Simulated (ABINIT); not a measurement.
Runs of ABINIT 10.8.3 (patched build) on Si. Symmetry: P6/mmm, No. 191, hexagonal system. The conventional cell has a = 2.621 Å, b = 2.621 Å, c = 2.466 Å, α = 90.00°, β = 90.00°, γ = 120.00°. Around Si (site symmetry 6/mmm) lie 8 Si at 2.47 to 2.62 Å. This isn't the form of Si at room conditions, which is diamond.

```tsv
task	potentials or basis	cell	cutoff (eV)	cell freedom (optcell)	optimiser (ionmov)	cutoff smearing ecutsm (Ha)	force stop (Ha/bohr)	gap on the mesh (eV)	pressure (GPa)	relaxed volume (Å³/atom)
single point	PseudoDojo NC SR LDA v0.4.1 standard	as given	381	-	-	-	-	none	-2.0	-
single point	PseudoDojo NC SR LDA v0.4.1 standard	cell relaxed	435	-	-	-	-	none	-0.1	-
relaxation of cell and atoms	PseudoDojo NC SR LDA v0.4 stringent	relaxed	435	2	2	0.5	2e-05	none	0.0	14.43
single point	PseudoDojo NC SR LDA v0.4 stringent	as given	327	-	-	-	-	none	(a)	-
relaxation of cell and atoms	PseudoDojo NC SR LDA v0.4.1 standard	relaxed	435	2	2	0.5	2e-05	none	0.0	14.43
```

Alike in all rows: level LDA; no spin polarisation; k mesh 9 × 9 × 8; smearing fermi-dirac 0.05 eV.

**Question.** Estimate the missing entries.

**Answer.** (a) -2.1.

Caveats: the cutoff is short for stress, so the pressure is rough (some runs).

A gap of «none» marks a metal or a gap under the smearing width.

Wall times: LDA single point (3 runs), 1.5 to 2.7 s each; LDA cell relaxation (2 runs), 9 to 9.1 s each. They ran on one thread of Arm Neoverse V2 or Intel Xeon Platinum 8175M (Skylake/Cascade Lake). Launch command: `abinit run.abi > log 2>&1`. This isn't a like-for-like benchmark. The hosts were shared with other jobs, which can slow a run.
